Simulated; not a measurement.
The system is AgB2.

```
CELL_PARAMETERS angstrom
3.00000 0.00000 0.00000
-1.50000 2.59808 0.00000
0.00000 0.00000 3.24000
ATOMIC_POSITIONS crystal
Ag 0.00000 0.00000 0.00000
B 0.66667 0.33333 0.50000
B 0.33333 0.66667 0.50000
```

```yaml
Program: an electronic-structure code
Task: relaxation of cell and atoms
Functional: PBEsol
Potentials_or_basis: built-in PAW
Cutoff: "420 eV (not typed: the program's choice for these potentials)"
k_mesh: 10 × 10 × 8
Occupations: fermi-dirac, width 0.05 eV
Spin: no spin polarisation
```

At the start: volume 8.42 Å³/atom.

**Question.** Where does the relaxation end?

**Answer.** It ends after 13 steps and the volume is 10.33 Å³/atom (+22.7 %); space group P6/mmm (No. 191, to 0.05 Å).

The path:
| step | energy change (eV) | largest force (eV/Å) | volume (Å³) |
| --- | --- | --- | --- |
| 1 | 0.0000 | 0.0000 | 25.25 |
| 2 | -0.5327 | 0.0000 | 27.30 |
| 3 | -0.7897 | 0.0000 | 28.86 |
| 4 | -0.9096 | 0.0000 | 29.07 |
| 5 | -0.9724 | 0.0000 | 30.35 |
| 6 | -0.9729 | 0.0000 | 30.54 |
| 7 | -0.9729 | 0.0000 | 30.54 |
| 8 | -1.0089 | 0.0000 | 30.54 |
| 9 | -1.0147 | 0.0000 | 30.85 |
| 10 | -1.0152 | 0.0000 | 30.97 |
| 11 | -1.0156 | 0.0000 | 30.97 |
| 12 | -1.0156 | 0.0000 | 30.98 |
| 13 | -1.0156 | 0.0000 | 30.98 |

Final structure:
```
Ag B
1.0
     3.00215    0.00000    0.00000
    -1.50107    2.59994    0.00000
     0.00000    0.00000    3.96905
Ag B
1 2
Direct
  0.00000 0.00000 0.00000
  0.66667 0.33333 0.50000
  0.33333 0.66667 0.50000
```

Caveat: the volume moved by over 15 %; the plane-wave basis is chosen anew once the cell has moved, so the energies of steps on either side of that aren't comparable; the PAW data sets come from PBE, with cores solved anew for the run's functional, which leaves a small shift of forces and pressure.

The PBEsol cell relaxation behind this (3 atoms in its input) took 16 s of wall time on 2 threads of Arm Neoverse V1, with a peak memory of 0.33 GiB. The command was `dft run input.yaml --threads 2 --pin off --max-ram 5632MiB --backend cpu --events-out ev --progress --plain --runs-dir out`. The host was shared, so the time is rough. The program was a development build.
